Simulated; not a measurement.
**TeC2S2I2N4: energies, forces and stress near the listed structure**

Aim: see how energy, forces, stress and gap of TeC2S2I2N4 answer to swapped elements. Nothing is relaxed unless a step says so.

Computed with an electronic-structure code (DFT PBEsol, scalar-relativistic, plane waves, PAW, unless a step's input says otherwise).

## 1. The starting structure

Symmetry: C2/c, No. 15, monoclinic system. Conventional cell: a = 15.760 Å, b = 8.262 Å, c = 11.423 Å, α = 90.00°, β = 115.53°, γ = 90.00°. Te (site symmetry 2) has 2 I at 2.81 Å and 2 S at 3.00 Å as nearest neighbours. C (site symmetry 1) has 2 N at 1.39 Å as nearest neighbours. S (site symmetry 1) has 1 C at 1.60 Å as nearest neighbours. I (site symmetry 1) is surrounded by 1 Te at 2.81 Å. N (site symmetry 1) has 1 N at 1.32 Å and 1 C at 1.39 Å as nearest neighbours.

Coordinates:

```cif
data_structure
_symmetry_space_group_name_H-M 'P 1'
_symmetry_Int_Tables_number 1
_cell_length_a 8.8973
_cell_length_b 8.8973
_cell_length_c 11.4232
_cell_angle_alpha 112.437
_cell_angle_beta 112.437
_cell_angle_gamma 55.329
_cell_volume 671.11
loop_
_atom_site_label
_atom_site_type_symbol
_atom_site_fract_x
_atom_site_fract_y
_atom_site_fract_z
_atom_site_occupancy
Te1 Te 0.09788 0.90212 0.25000 1
Te2 Te 0.90212 0.09788 0.75000 1
C1 C 0.50493 0.76009 0.53347 1
C2 C 0.23991 0.49507 0.96653 1
C3 C 0.49507 0.23991 0.46653 1
C4 C 0.76009 0.50493 0.03347 1
S1 S 0.50244 0.73454 0.38621 1
S2 S 0.26546 0.49756 0.11379 1
S3 S 0.49756 0.26546 0.61379 1
S4 S 0.73454 0.50244 0.88621 1
I1 I 0.01962 0.23595 0.44069 1
I2 I 0.76405 0.98038 0.05931 1
I3 I 0.98038 0.76405 0.55931 1
I4 I 0.23595 0.01962 0.94069 1
N1 N 0.59203 0.77222 0.66398 1
N2 N 0.22778 0.40797 0.83602 1
N3 N 0.40797 0.22778 0.33602 1
N4 N 0.77222 0.59203 0.16398 1
N5 N 0.42719 0.78300 0.62788 1
N6 N 0.21700 0.57281 0.87212 1
N7 N 0.57281 0.21700 0.37212 1
N8 N 0.78300 0.42719 0.12788 1
```

The structure comes from the Materials Project (structure only).

## 2. One element swapped, cell strained: Te → O, first probe

The change: O takes all sites of Te, and lengths are scaled by 0.959 as a first guess of the size; strain xx, yy, zz, yz, xz, xy = +0.2, +3.0, +5.3, +0.0, -6.0, +0.0 %; atoms moved by 0.06 Å root mean square, at most 0.09 Å.

The input, input.yaml:

```yaml
crystal:
  lattice:
    - [7.5754010926, -4.0803225419, -0.4535760915]
    - [7.5754010926, 4.0803225419, -0.4535760915]
    - [-5.3256628636, 0.0, 10.6973550767]
  atoms:
    - { symbol: O, position: [0.102090799, 0.897909201, 0.25] }
    - { symbol: O, position: [0.897909201, 0.102090799, 0.75] }
    - { symbol: C, position: [0.507508326, 0.7598627376, 0.5366300265] }
    - { symbol: C, position: [0.2401372624, 0.492491674, 0.9633699735] }
    - { symbol: C, position: [0.492491674, 0.2401372624, 0.4633699735] }
    - { symbol: C, position: [0.7598627376, 0.507508326, 0.0366300265] }
    - { symbol: S, position: [0.5014884425, 0.7383692181, 0.3848638218] }
    - { symbol: S, position: [0.2616307819, 0.4985115575, 0.1151361782] }
    - { symbol: S, position: [0.4985115575, 0.2616307819, 0.6151361782] }
    - { symbol: S, position: [0.7383692181, 0.5014884425, 0.8848638218] }
    - { symbol: I, position: [0.0137537732, 0.2475038846, 0.4461248428] }
    - { symbol: I, position: [0.7524961154, 0.9862462268, 0.0538751572] }
    - { symbol: I, position: [0.9862462268, 0.7524961154, 0.5538751572] }
    - { symbol: I, position: [0.2475038846, 0.0137537732, 0.9461248428] }
    - { symbol: "N", position: [0.5860859192, 0.7715864305, 0.6592056293] }
    - { symbol: "N", position: [0.2284135695, 0.4139140808, 0.8407943707] }
    - { symbol: "N", position: [0.4139140808, 0.2284135695, 0.3407943707] }
    - { symbol: "N", position: [0.7715864305, 0.5860859192, 0.1592056293] }
    - { symbol: "N", position: [0.4253116944, 0.7890758947, 0.6332643685] }
    - { symbol: "N", position: [0.2109241053, 0.5746883056, 0.8667356315] }
    - { symbol: "N", position: [0.5746883056, 0.2109241053, 0.3667356315] }
    - { symbol: "N", position: [0.7890758947, 0.4253116944, 0.1332643685] }
basis:
  ecutwfc: 420
kpoints:
  mp_grid: { grid: [4, 4, 2] }
hamiltonian:
  xc: pbesol
scf:
  occupations: { method: gaussian, width: 0.1 }
output:
  forces: true
  stress: true
  eigenvalues: true
```

The run is started by

```console
$ dft run input.yaml --threads 4 --pin off --max-ram 7168MiB --backend cpu --events-out ev --progress --plain --runs-dir out
```

Output, cut to the lines that bear on the results:

```text
Warning: RAYON_NUM_THREADS=4 ignored (pool sized by the plan → 4); use --threads N
[...]
Pseudopotentials: kind: paw
Pseudopotential: O, paw, valence charge 6, recommended cutoff 420 eV (normal), O.paw
Pseudopotential: C, paw, valence charge 4, recommended cutoff 420 eV (normal), C.paw
Pseudopotential: S, paw, valence charge 6, recommended cutoff 420 eV (normal), S.paw
Pseudopotential: I, paw, valence charge 17, recommended cutoff 420 eV (normal), I.paw
Pseudopotential: N, paw, valence charge 5, recommended cutoff 420 eV (normal), N.paw
Functional definition: PBEsol
[...]
Crystal: 22 atoms, lattice volume = 641.599 Å³
[...]
Entropy (-TS):   -0.021740 eV (-0.988 meV/atom)
Fermi energy:    0.621209 eV
[...]
--- Forces (eV/Å), atoms counted from 1 ---
  atom   1  O     -0.00000000     0.95267918     0.00000000
  atom   2  O      0.00000000    -0.95267918    -0.00000000
  atom   3  C     -0.00778030     1.42953899    -5.72916456
  atom   4  C      0.00778030     1.42953899     5.72916456
  atom   5  C      0.00778030    -1.42953899     5.72916456
  atom   6  C     -0.00778030    -1.42953899    -5.72916456
  atom   7  S     -1.62204850     0.62593831     3.54647142
  atom   8  S      1.62204850     0.62593831    -3.54647142
[...]
--- Stress (GPa, compression-positive) ---
        0.250970       0.000000       3.316574
        0.000000      -1.569052       0.000000
        3.316573       0.000000      -5.667687
  P = ⅓ Tr σ = -2.3286 GPa (-23.286 kbar)
--- Band table (eV; the first three rows and the last of 14) ---
[...]
```

Wall time 38 s (4 threads of Arm Neoverse N1, shared host); peak memory 2.1 GiB.

(Continued in part 2 of 3.)
